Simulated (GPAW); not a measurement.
Here is a GPAW 26.7.0 calculation.

Contents of run.py:

```python
from ase import Atoms
from ase.dft.bandgap import bandgap
from ase.io import write
from ase.units import GPa
from gpaw import GPAW, PW, setup_paths

setup_paths.insert(0, '.')

atoms = Atoms(['Mn', 'Mn', 'Mn', 'Al'],
              cell=[[0.0, 2.858028, 2.858028],
                    [2.858028, 0.0, 2.858028],
                    [2.858028, 2.858028, 0.0]],
              scaled_positions=[[0.0, 0.0, 0.0],
                                [0.25, 0.25, 0.25],
                                [0.75, 0.75, 0.75],
                                [0.5, 0.5, 0.5]],
              pbc=True)
atoms.set_initial_magnetic_moments([4.0, 4.0, 4.0, 0.0])

calc = GPAW(mode=PW(600),
            xc='PBEsol',
            kpts={'size': (7, 7, 7), 'gamma': True},
            occupations={'name': 'fermi-dirac', 'width': 0.05},
            setups={'Mn': ':d,2.0'},
            nbands=43,
            convergence={'density': 1e-05, 'energy': 1e-05},
            maxiter=150,
            txt='gpaw.txt')
atoms.calc = calc
energy = atoms.get_potential_energy()
forces = atoms.get_forces()
stress = atoms.get_stress()
calc.write('gs.gpw')
write('result.traj', atoms)
print(f'Energy: {energy:.6f} eV')
print('Forces (eV/A):')
print(forces.round(4))
print('Stress (GPa):', (stress / GPa).round(3))
print('Moments:', calc.get_magnetic_moments().round(3))
print('Fermi level:', round(calc.get_fermi_level(), 4), 'eV')
print(f'Gap: {bandgap(calc)[0]:.4f} eV, direct: {bandgap(calc, direct=True)[0]:.4f} eV')

path = atoms.cell.bandpath('GXWKGLUWLK,UX', npoints=100, eps=1e-4)
bs_calc = calc.fixed_density(kpts=path, symmetry='off', nbands=59,
                             convergence={'bands': 'CBM+6.0', 'eigenstates': 1e-6}, txt='bands.txt')
bs = bs_calc.band_structure()
bs.write('bs.json')
print(f'Gap on the path: {bandgap(bs_calc)[0]:.4f} eV')
```

Potentials or basis: PAW data sets generated in the run's folder for this functional, pw.

Run with:

```bash
$ gpaw-setup -f PBEsol Al Mn
$ OMP_NUM_THREADS=1 python run.py
```

(1) What does it give for the site moments?

(2) What does it give for the net moment?

(3) Predict the band gap along the path.

(4) What does it give for the pressure?

Results:

(1) Mn +3.22, +2.95; Al -0.14 μB.

(2) 9.16 μB per cell.

(3) none (metal or under the smearing width).

(4) 31.4 GPa.

Caveat: the pressure on the cell as given is tens of GPa; the U is typed as a test and isn't derived for this compound.

Time and hardware: the PBEsol+U band structure behind this (4 atoms in its input) needed 4 min of wall time on one thread of Arm Neoverse V2. The host was shared with other jobs, which can slow a run.
